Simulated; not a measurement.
# GeNH2 (doublet): B3LYP, r2SCAN0 over a scan of the twist about Ge1–N2, cc-pVDZ

How well do these functionals follow the top wave-function level for GeNH2 (doublet) over a scan of the twist about Ge1–N2?

Computed with an electronic-structure code, Gaussian basis. Level: cc-pVDZ, all electrons in the functionals.

To be run: B3LYP, r2SCAN0, at 0.0°; 12.2°; 30.0°; 43.6°; 61.7°; 75.1°; 90.0°; 120.0°; 150.0°; 180.0°.

41 further runs of the same task are left out: 18 for a known fault of the program, 4 for a mislabelled method, 14 that didn't finish, 5 set aside as unsound or not needed.

## (1) The system

The geometry derives from a PBE0/def2-TZVP stationary point (not a proven minimum). One half is turned about the bond named; the halves are rigid. No spin-orbit coupling is included. The filled d shell of Ge may be among the frozen orbitals whatever the setting's name suggests; the logs give the count.

4 atoms, charge 0, spin multiplicity 2.

Atoms are counted from 1 here; the program's logs count them from 0.

Bond lengths: Ge1–N2 1.713 Å, Ge1–H3 1.581 Å, N2–H4 1.013 Å. Angles: N2–Ge1–H3 106.3°, Ge1–N2–H4 127.4°.

No dispersion term is added. B3LYP takes the VWN-RPA correlation.

The geometry shown and the zero of energy belong to the point 0.0°. The yardstick, UCCSD(T), and other wave-function levels (R restricted, U unrestricted, valence and pair active spaces) come from earlier runs.

## (2) B3LYP, 0.0°

in.yaml reads:

```yaml
crystal:
  periodic: [false, false, false]
  atoms:
    - {symbol: Ge, position_ang: [0.000000, -0.050581, 0.287692]}
    - {symbol: N, position_ang: [0.000000, 0.199167, -1.406789]}
    - {symbol: H, position_ang: [0.000000, 1.385599, 0.948607]}
    - {symbol: H, position_ang: [0.000000, -0.508046, -2.132666]}
basis:
  gaussian: {orbitals: cc-pVDZ}
magnetization: {spin_polarized: true, initial_magnetization: 1}
hamiltonian: {xc: {name: B3LYP}}
```

Run with:

```
dft run in.yaml --threads 1 --pin off --events-out ev --progress --plain --max-ram 2393MiB
```

Standard output:

```text
Functional definition: B3LYP
  name "B3LYP"
  cite "Stephens, Devlin, Chabalowski & Frisch, J. Phys. Chem. 98, 11623 (1994) doi:10.1021/j100096a001"
  cite "Becke, Phys. Rev. A 38, 3098 (1988) doi:10.1103/PhysRevA.38.3098"
  cite "Lee, Yang & Parr, Phys. Rev. B 37, 785 (1988) doi:10.1103/PhysRevB.37.785"
  cite "Vosko, Wilk & Nusair, Can. J. Phys. 58, 1200 (1980) doi:10.1139/p80-159"
  parameter a0 = 0.2
  parameter ax = 0.72
  parameter ac = 0.81
  exchange = (1 - a0 - ax)*slater_x + ax*b88_x + a0*exact_x
  correlation = (1 - ac)*vwn_rpa_c + ac*lyp_c
551 factors; integrals over basis functions are off by at most 1.2e-3 eV
mean field evaluation 1: about -58028.1496 eV, gradient 4.8e1 eV
mean field evaluation 2: about -57942.9659 eV, gradient 1.0e2 eV
mean field evaluation 4: about -58038.5737 eV, gradient 8.4e0 eV
mean field evaluation 8: about -58039.0702 eV, gradient 2.3e-1 eV
mean field evaluation 16: about -58039.1055 eV, gradient 2.6e-3 eV
mean field -58039.10546162 eV, -2132.8977853957 hartree, gradient 1.6e-5 eV, S^2 0.759900; 0 other end points of the search recorded, 0 dependent functions left out
reference -58039.10564681 eV, -2132.8977922015 hartree; 21, 20 occupied and 30, 31 virtual orbitals, 551 factors
Total energy: -58039.10564681 eV, -2132.8977922015 hartree
```

Wall time 1.6 s (1 thread of Intel Xeon Platinum 8488C, shared host).

From the report: ⟨S²⟩ of the determinant 0.760 (pure doublet: 0.75).

## (3) B3LYP, 12.2°

in.yaml reads:

```yaml
crystal:
  periodic: [false, false, false]
  atoms:
    - {symbol: Ge, position_ang: [0.001935, -0.050785, 0.287662]}
    - {symbol: N, position_ang: [0.001935, 0.198963, -1.406819]}
    - {symbol: H, position_ang: [0.001935, 1.385395, 0.948577]}
    - {symbol: H, position_ang: [-0.168286, -0.490253, -2.130044]}
basis:
  gaussian: {orbitals: cc-pVDZ}
magnetization: {spin_polarized: true, initial_magnetization: 1}
hamiltonian: {xc: {name: B3LYP}}
```

Same command.

Standard output (excerpt; [...] marks lines left out):

```text
Functional definition: B3LYP
  name "B3LYP"
  cite "Stephens, Devlin, Chabalowski & Frisch, J. Phys. Chem. 98, 11623 (1994) doi:10.1021/j100096a001"
  cite "Becke, Phys. Rev. A 38, 3098 (1988) doi:10.1103/PhysRevA.38.3098"
  cite "Lee, Yang & Parr, Phys. Rev. B 37, 785 (1988) doi:10.1103/PhysRevB.37.785"
  cite "Vosko, Wilk & Nusair, Can. J. Phys. 58, 1200 (1980) doi:10.1139/p80-159"
[...]
551 factors; integrals over basis functions are off by at most 1.2e-3 eV
[...]
mean field -58039.09388431 eV, -2132.8973599376 hartree, gradient 4.2e-5 eV, S^2 0.760313; 0 other end points of the search recorded, 0 dependent functions left out
reference -58039.09407003 eV, -2132.8973667626 hartree; 21, 20 occupied and 30, 31 virtual orbitals, 551 factors
Total energy: -58039.09407003 eV, -2132.8973667626 hartree
```

Wall time 1.6 s (1 thread of Intel Xeon Platinum 8488C, shared host).

From the report: ⟨S²⟩ of the determinant 0.760 (pure doublet: 0.75).

From 0.0°: +1.1 kJ/mol.

## (4) B3LYP, 30.0°

in.yaml reads:

```yaml
crystal:
  periodic: [false, false, false]
  atoms:
    - {symbol: Ge, position_ang: [0.004579, -0.051795, 0.287513]}
    - {symbol: N, position_ang: [0.004579, 0.197953, -1.406968]}
    - {symbol: H, position_ang: [0.004579, 1.384385, 0.948428]}
    - {symbol: H, position_ang: [-0.398170, -0.402497, -2.117109]}
basis:
  gaussian: {orbitals: cc-pVDZ}
magnetization: {spin_polarized: true, initial_magnetization: 1}
hamiltonian: {xc: {name: B3LYP}}
```

Same command.

Standard output (excerpt; [...] marks lines left out):

```text
Functional definition: B3LYP
  name "B3LYP"
  cite "Stephens, Devlin, Chabalowski & Frisch, J. Phys. Chem. 98, 11623 (1994) doi:10.1021/j100096a001"
  cite "Becke, Phys. Rev. A 38, 3098 (1988) doi:10.1103/PhysRevA.38.3098"
  cite "Lee, Yang & Parr, Phys. Rev. B 37, 785 (1988) doi:10.1103/PhysRevB.37.785"
  cite "Vosko, Wilk & Nusair, Can. J. Phys. 58, 1200 (1980) doi:10.1139/p80-159"
[...]
551 factors; integrals over basis functions are off by at most 1.2e-3 eV
[...]
mean field -58039.03795902 eV, -2132.8953047212 hartree, gradient 5.0e-5 eV, S^2 0.762065; 0 other end points of the search recorded, 0 dependent functions left out
reference -58039.03814650 eV, -2132.8953116109 hartree; 21, 20 occupied and 30, 31 virtual orbitals, 551 factors
Total energy: -58039.03814650 eV, -2132.8953116109 hartree
```

Run time: 1.6 s. Hardware: 1 thread of Intel Xeon Platinum 8488C, shared host.

From the report: ⟨S²⟩ of the determinant 0.762 (pure doublet: 0.75).

From 0.0°: +6.5 kJ/mol.

## (5) B3LYP, 43.6°

in.yaml reads:

```yaml
crystal:
  periodic: [false, false, false]
  atoms:
    - {symbol: Ge, position_ang: [0.006315, -0.053080, 0.287324]}
    - {symbol: N, position_ang: [0.006315, 0.196668, -1.407157]}
    - {symbol: H, position_ang: [0.006315, 1.383100, 0.948239]}
    - {symbol: H, position_ang: [-0.549172, -0.290741, -2.100638]}
basis:
  gaussian: {orbitals: cc-pVDZ}
magnetization: {spin_polarized: true, initial_magnetization: 1}
hamiltonian: {xc: {name: B3LYP}}
```

Launched as before.

Standard output (excerpt; [...] marks lines left out):

```text
Functional definition: B3LYP
  name "B3LYP"
  cite "Stephens, Devlin, Chabalowski & Frisch, J. Phys. Chem. 98, 11623 (1994) doi:10.1021/j100096a001"
  cite "Becke, Phys. Rev. A 38, 3098 (1988) doi:10.1103/PhysRevA.38.3098"
  cite "Lee, Yang & Parr, Phys. Rev. B 37, 785 (1988) doi:10.1103/PhysRevB.37.785"
  cite "Vosko, Wilk & Nusair, Can. J. Phys. 58, 1200 (1980) doi:10.1139/p80-159"
[...]
551 factors; integrals over basis functions are off by at most 1.2e-3 eV
[...]
mean field -58038.97045006 eV, -2132.8928238125 hartree, gradient 4.7e-5 eV, S^2 0.763510; 0 other end points of the search recorded, 0 dependent functions left out
reference -58038.97063861 eV, -2132.8928307418 hartree; 21, 20 occupied and 30, 31 virtual orbitals, 551 factors
Total energy: -58038.97063861 eV, -2132.8928307418 hartree
```

It took 1.7 s on 1 thread of Intel Xeon Platinum 8488C, shared host.

From the report: ⟨S²⟩ of the determinant 0.764 (pure doublet: 0.75).

From 0.0°: +13.0 kJ/mol.

## (6) B3LYP, 61.7°

in.yaml reads:

```yaml
crystal:
  periodic: [false, false, false]
  atoms:
    - {symbol: Ge, position_ang: [0.008063, -0.055345, 0.286990]}
    - {symbol: N, position_ang: [0.008063, 0.194403, -1.407491]}
    - {symbol: H, position_ang: [0.008063, 1.380835, 0.947905]}
    - {symbol: H, position_ang: [-0.701159, -0.093717, -2.071599]}
basis:
  gaussian: {orbitals: cc-pVDZ}
magnetization: {spin_polarized: true, initial_magnetization: 1}
hamiltonian: {xc: {name: B3LYP}}
```

Launched as before.

Standard output (excerpt; [...] marks lines left out):

```text
Functional definition: B3LYP
  name "B3LYP"
  cite "Stephens, Devlin, Chabalowski & Frisch, J. Phys. Chem. 98, 11623 (1994) doi:10.1021/j100096a001"
  cite "Becke, Phys. Rev. A 38, 3098 (1988) doi:10.1103/PhysRevA.38.3098"
  cite "Lee, Yang & Parr, Phys. Rev. B 37, 785 (1988) doi:10.1103/PhysRevB.37.785"
  cite "Vosko, Wilk & Nusair, Can. J. Phys. 58, 1200 (1980) doi:10.1139/p80-159"
[...]
551 factors; integrals over basis functions are off by at most 1.2e-3 eV
[...]
mean field -58038.86581082 eV, -2132.8889783914 hartree, gradient 5.1e-5 eV, S^2 0.763824; 0 other end points of the search recorded, 0 dependent functions left out
reference -58038.86600057 eV, -2132.8889853647 hartree; 21, 20 occupied and 30, 31 virtual orbitals, 551 factors
Total energy: -58038.86600057 eV, -2132.8889853647 hartree
```

Run time: 1.6 s. Hardware: 1 thread of Intel Xeon Platinum 8488C, shared host.

From the report: ⟨S²⟩ of the determinant 0.764 (pure doublet: 0.75).

From 0.0°: +23.1 kJ/mol.

## (7) B3LYP, 75.1°

in.yaml reads:

```yaml
crystal:
  periodic: [false, false, false]
  atoms:
    - {symbol: Ge, position_ang: [0.008849, -0.057311, 0.286700]}
    - {symbol: N, position_ang: [0.008849, 0.192437, -1.407781]}
    - {symbol: H, position_ang: [0.008849, 1.378869, 0.947615]}
    - {symbol: H, position_ang: [-0.769564, 0.077206, -2.046406]}
basis:
  gaussian: {orbitals: cc-pVDZ}
magnetization: {spin_polarized: true, initial_magnetization: 1}
hamiltonian: {xc: {name: B3LYP}}
```

The command is unchanged.

Standard output (excerpt; [...] marks lines left out):

```text
Functional definition: B3LYP
  name "B3LYP"
  cite "Stephens, Devlin, Chabalowski & Frisch, J. Phys. Chem. 98, 11623 (1994) doi:10.1021/j100096a001"
  cite "Becke, Phys. Rev. A 38, 3098 (1988) doi:10.1103/PhysRevA.38.3098"
  cite "Lee, Yang & Parr, Phys. Rev. B 37, 785 (1988) doi:10.1103/PhysRevB.37.785"
  cite "Vosko, Wilk & Nusair, Can. J. Phys. 58, 1200 (1980) doi:10.1139/p80-159"
[...]
551 factors; integrals over basis functions are off by at most 1.2e-3 eV
[...]
mean field -58038.79421573 eV, -2132.8863473205 hartree, gradient 5.7e-5 eV, S^2 0.762775; 0 other end points of the search recorded, 0 dependent functions left out
reference -58038.79440593 eV, -2132.8863543102 hartree; 21, 20 occupied and 30, 31 virtual orbitals, 551 factors
Total energy: -58038.79440593 eV, -2132.8863543102 hartree
```

It took 1.6 s on 1 thread of Intel Xeon Platinum 8488C, shared host.

From the report: ⟨S²⟩ of the determinant 0.763 (pure doublet: 0.75).

From 0.0°: +30.0 kJ/mol.

## (8) B3LYP, 90.0°

in.yaml reads:

```yaml
crystal:
  periodic: [false, false, false]
  atoms:
    - {symbol: Ge, position_ang: [0.009157, -0.059640, 0.286357]}
    - {symbol: N, position_ang: [0.009157, 0.190108, -1.408124]}
    - {symbol: H, position_ang: [0.009157, 1.376540, 0.947272]}
    - {symbol: H, position_ang: [-0.796340, 0.279783, -2.016549]}
basis:
  gaussian: {orbitals: cc-pVDZ}
magnetization: {spin_polarized: true, initial_magnetization: 1}
hamiltonian: {xc: {name: B3LYP}}
```

Launched as before.

Standard output (excerpt; [...] marks lines left out):

```text
Functional definition: B3LYP
  name "B3LYP"
  cite "Stephens, Devlin, Chabalowski & Frisch, J. Phys. Chem. 98, 11623 (1994) doi:10.1021/j100096a001"
  cite "Becke, Phys. Rev. A 38, 3098 (1988) doi:10.1103/PhysRevA.38.3098"
  cite "Lee, Yang & Parr, Phys. Rev. B 37, 785 (1988) doi:10.1103/PhysRevB.37.785"
  cite "Vosko, Wilk & Nusair, Can. J. Phys. 58, 1200 (1980) doi:10.1139/p80-159"
[...]
551 factors; integrals over basis functions are off by at most 1.2e-3 eV
[...]
mean field -58038.73408427 eV, -2132.8841375300 hartree, gradient 7.0e-5 eV, S^2 0.762871; 0 other end points of the search recorded, 0 dependent functions left out
reference -58038.73427447 eV, -2132.8841445199 hartree; 21, 20 occupied and 30, 31 virtual orbitals, 551 factors
Total energy: -58038.73427447 eV, -2132.8841445199 hartree
```

Wall time 1.6 s (1 thread of Intel Xeon Platinum 8488C, shared host).

From the report: ⟨S²⟩ of the determinant 0.763 (pure doublet: 0.75).

From 0.0°: +35.8 kJ/mol.

## (9) B3LYP, 120.0°

in.yaml reads:

```yaml
crystal:
  periodic: [false, false, false]
  atoms:
    - {symbol: Ge, position_ang: [0.007930, -0.064170, 0.285689]}
    - {symbol: N, position_ang: [0.007930, 0.185578, -1.408792]}
    - {symbol: H, position_ang: [0.007930, 1.372010, 0.946604]}
    - {symbol: H, position_ang: [-0.689651, 0.673697, -1.958490]}
basis:
  gaussian: {orbitals: cc-pVDZ}
magnetization: {spin_polarized: true, initial_magnetization: 1}
hamiltonian: {xc: {name: B3LYP}}
```

Same command.

Standard output (excerpt; [...] marks lines left out):

```text
Functional definition: B3LYP
  name "B3LYP"
  cite "Stephens, Devlin, Chabalowski & Frisch, J. Phys. Chem. 98, 11623 (1994) doi:10.1021/j100096a001"
  cite "Becke, Phys. Rev. A 38, 3098 (1988) doi:10.1103/PhysRevA.38.3098"
  cite "Lee, Yang & Parr, Phys. Rev. B 37, 785 (1988) doi:10.1103/PhysRevB.37.785"
  cite "Vosko, Wilk & Nusair, Can. J. Phys. 58, 1200 (1980) doi:10.1139/p80-159"
[...]
551 factors; integrals over basis functions are off by at most 1.2e-3 eV
[...]
mean field -58038.65334483 eV, -2132.8811704103 hartree, gradient 4.2e-5 eV, S^2 0.771387; 0 other end points of the search recorded, 0 dependent functions left out
reference -58038.65353563 eV, -2132.8811774219 hartree; 21, 20 occupied and 30, 31 virtual orbitals, 551 factors
Total energy: -58038.65353563 eV, -2132.8811774219 hartree
```

Wall time 1.6 s (1 thread of Intel Xeon Platinum 8488C, shared host).

From the report: ⟨S²⟩ of the determinant 0.771 (pure doublet: 0.75).

From 0.0°: +43.6 kJ/mol.

## (10) B3LYP, 150.0°

in.yaml reads:

```yaml
crystal:
  periodic: [false, false, false]
  atoms:
    - {symbol: Ge, position_ang: [0.004579, -0.067486, 0.285200]}
    - {symbol: N, position_ang: [0.004579, 0.182262, -1.409281]}
    - {symbol: H, position_ang: [0.004579, 1.368694, 0.946115]}
    - {symbol: H, position_ang: [-0.398170, 0.962063, -1.915988]}
basis:
  gaussian: {orbitals: cc-pVDZ}
magnetization: {spin_polarized: true, initial_magnetization: 1}
hamiltonian: {xc: {name: B3LYP}}
```

The command is unchanged.

Standard output (excerpt; [...] marks lines left out):

```text
Functional definition: B3LYP
  name "B3LYP"
  cite "Stephens, Devlin, Chabalowski & Frisch, J. Phys. Chem. 98, 11623 (1994) doi:10.1021/j100096a001"
  cite "Becke, Phys. Rev. A 38, 3098 (1988) doi:10.1103/PhysRevA.38.3098"
  cite "Lee, Yang & Parr, Phys. Rev. B 37, 785 (1988) doi:10.1103/PhysRevB.37.785"
  cite "Vosko, Wilk & Nusair, Can. J. Phys. 58, 1200 (1980) doi:10.1139/p80-159"
[...]
551 factors; integrals over basis functions are off by at most 1.2e-3 eV
[...]
mean field -58038.50669062 eV, -2132.8757809673 hartree, gradient 1.2e-5 eV, S^2 0.774639; 4 other end points of the search recorded, 0 dependent functions left out
reference -58038.50687919 eV, -2132.8757878975 hartree; 21, 20 occupied and 30, 31 virtual orbitals, 551 factors
Total energy: -58038.50687919 eV, -2132.8757878975 hartree
```

It took 2.1 s on 1 thread of Intel Xeon Platinum 8488C, shared host.

From the report: ⟨S²⟩ of the determinant 0.775 (pure doublet: 0.75).

From 0.0°: +57.8 kJ/mol.

## (11) B3LYP, 180.0°

in.yaml reads:

```yaml
crystal:
  periodic: [false, false, false]
  atoms:
    - {symbol: Ge, position_ang: [0.000000, -0.068699, 0.285021]}
    - {symbol: N, position_ang: [0.000000, 0.181049, -1.409460]}
    - {symbol: H, position_ang: [0.000000, 1.367481, 0.945936]}
    - {symbol: H, position_ang: [0.000000, 1.067612, -1.900431]}
basis:
  gaussian: {orbitals: cc-pVDZ}
magnetization: {spin_polarized: true, initial_magnetization: 1}
hamiltonian: {xc: {name: B3LYP}}
```

Same command.

Standard output (excerpt; [...] marks lines left out):

```text
Functional definition: B3LYP
  name "B3LYP"
  cite "Stephens, Devlin, Chabalowski & Frisch, J. Phys. Chem. 98, 11623 (1994) doi:10.1021/j100096a001"
  cite "Becke, Phys. Rev. A 38, 3098 (1988) doi:10.1103/PhysRevA.38.3098"
  cite "Lee, Yang & Parr, Phys. Rev. B 37, 785 (1988) doi:10.1103/PhysRevB.37.785"
  cite "Vosko, Wilk & Nusair, Can. J. Phys. 58, 1200 (1980) doi:10.1139/p80-159"
[...]
551 factors; integrals over basis functions are off by at most 1.2e-3 eV
[...]
mean field -58038.34212631 eV, -2132.8697333408 hartree, gradient 2.9e-5 eV, S^2 0.759256; 3 other end points of the search recorded, 0 dependent functions left out
reference -58038.34231174 eV, -2132.8697401551 hartree; 21, 20 occupied and 30, 31 virtual orbitals, 551 factors
Total energy: -58038.34231174 eV, -2132.8697401551 hartree
```

Wall time 2.4 s (1 thread of Intel Xeon Platinum 8488C, shared host).

From the report: ⟨S²⟩ of the determinant 0.759 (pure doublet: 0.75).

From 0.0°: +73.7 kJ/mol.

## (12) r2SCAN0, 0.0°

in.yaml reads:

```yaml
crystal:
  periodic: [false, false, false]
  atoms:
    - {symbol: Ge, position_ang: [0.000000, -0.050581, 0.287692]}
    - {symbol: N, position_ang: [0.000000, 0.199167, -1.406789]}
    - {symbol: H, position_ang: [0.000000, 1.385599, 0.948607]}
    - {symbol: H, position_ang: [0.000000, -0.508046, -2.132666]}
basis:
  gaussian: {orbitals: cc-pVDZ}
magnetization: {spin_polarized: true, initial_magnetization: 1}
hamiltonian: {xc: {name: r2SCAN0}}
```

The command is unchanged.

Standard output (excerpt; [...] marks lines left out):

```text
Functional definition: r2SCAN0
  name "r2SCAN0"
  cite "Bursch, Neugebauer, Ehlert & Grimme, J. Chem. Phys. 156, 134105 (2022) doi:10.1063/5.0086040"
  cite "Furness, Kaplan, Ning, Perdew & Sun, J. Phys. Chem. Lett. 11, 8208 (2020) doi:10.1021/acs.jpclett.0c02405"
  cite "Furness, Kaplan, Ning, Perdew & Sun, J. Phys. Chem. Lett. 11, 9248 (2020) doi:10.1021/acs.jpclett.0c03077"
  parent r2scan
[...]
551 factors; integrals over basis functions are off by at most 1.2e-3 eV
[...]
mean field -58035.80203139 eV, -2132.7763865742 hartree, gradient 6.9e-5 eV, S^2 0.773977; 3 other end points of the search recorded, 0 dependent functions left out
reference -58035.80203840 eV, -2132.7763868319 hartree; 21, 20 occupied and 30, 31 virtual orbitals, 551 factors
Total energy: -58035.80203840 eV, -2132.7763868319 hartree
```

Wall time 3.5 s (1 thread of Intel Xeon Platinum 8488C, shared host).

From the report: ⟨S²⟩ of the determinant 0.774 (pure doublet: 0.75).

## (13) r2SCAN0, 12.2°

in.yaml reads:

```yaml
crystal:
  periodic: [false, false, false]
  atoms:
    - {symbol: Ge, position_ang: [0.001935, -0.050785, 0.287662]}
    - {symbol: N, position_ang: [0.001935, 0.198963, -1.406819]}
    - {symbol: H, position_ang: [0.001935, 1.385395, 0.948577]}
    - {symbol: H, position_ang: [-0.168286, -0.490253, -2.130044]}
basis:
  gaussian: {orbitals: cc-pVDZ}
magnetization: {spin_polarized: true, initial_magnetization: 1}
hamiltonian: {xc: {name: r2SCAN0}}
```

The command is unchanged.

Standard output (excerpt; [...] marks lines left out):

```text
Functional definition: r2SCAN0
  name "r2SCAN0"
  cite "Bursch, Neugebauer, Ehlert & Grimme, J. Chem. Phys. 156, 134105 (2022) doi:10.1063/5.0086040"
  cite "Furness, Kaplan, Ning, Perdew & Sun, J. Phys. Chem. Lett. 11, 8208 (2020) doi:10.1021/acs.jpclett.0c02405"
  cite "Furness, Kaplan, Ning, Perdew & Sun, J. Phys. Chem. Lett. 11, 9248 (2020) doi:10.1021/acs.jpclett.0c03077"
  parent r2scan
[...]
551 factors; integrals over basis functions are off by at most 1.2e-3 eV
[...]
mean field -58035.79205676 eV, -2132.7760200131 hartree, gradient 3.6e-5 eV, S^2 0.775600; 4 other end points of the search recorded, 0 dependent functions left out
reference -58035.79206380 eV, -2132.7760202718 hartree; 21, 20 occupied and 30, 31 virtual orbitals, 551 factors
Total energy: -58035.79206380 eV, -2132.7760202718 hartree
```

Run time: 3.9 s. Hardware: 1 thread of Intel Xeon Platinum 8488C, shared host.

From the report: ⟨S²⟩ of the determinant 0.776 (pure doublet: 0.75).

From 0.0°: +1.0 kJ/mol.

## (14) r2SCAN0, 30.0°

in.yaml reads:

```yaml
crystal:
  periodic: [false, false, false]
  atoms:
    - {symbol: Ge, position_ang: [0.004579, -0.051795, 0.287513]}
    - {symbol: N, position_ang: [0.004579, 0.197953, -1.406968]}
    - {symbol: H, position_ang: [0.004579, 1.384385, 0.948428]}
    - {symbol: H, position_ang: [-0.398170, -0.402497, -2.117109]}
basis:
  gaussian: {orbitals: cc-pVDZ}
magnetization: {spin_polarized: true, initial_magnetization: 1}
hamiltonian: {xc: {name: r2SCAN0}}
```

Launched as before.

Standard output (excerpt; [...] marks lines left out):

```text
Functional definition: r2SCAN0
  name "r2SCAN0"
  cite "Bursch, Neugebauer, Ehlert & Grimme, J. Chem. Phys. 156, 134105 (2022) doi:10.1063/5.0086040"
  cite "Furness, Kaplan, Ning, Perdew & Sun, J. Phys. Chem. Lett. 11, 8208 (2020) doi:10.1021/acs.jpclett.0c02405"
  cite "Furness, Kaplan, Ning, Perdew & Sun, J. Phys. Chem. Lett. 11, 9248 (2020) doi:10.1021/acs.jpclett.0c03077"
  parent r2scan
[...]
551 factors; integrals over basis functions are off by at most 1.2e-3 eV
[...]
mean field -58035.74375983 eV, -2132.7742451338 hartree, gradient 6.8e-5 eV, S^2 0.781903; 2 other end points of the search recorded, 0 dependent functions left out
reference -58035.74376693 eV, -2132.7742453946 hartree; 21, 20 occupied and 30, 31 virtual orbitals, 551 factors
Total energy: -58035.74376693 eV, -2132.7742453946 hartree
```

It took 3.5 s on 1 thread of Intel Xeon Platinum 8488C, shared host.

From the report: ⟨S²⟩ of the determinant 0.782 (pure doublet: 0.75).

From 0.0°: +5.6 kJ/mol.

(Continued in part 2 of 2.)
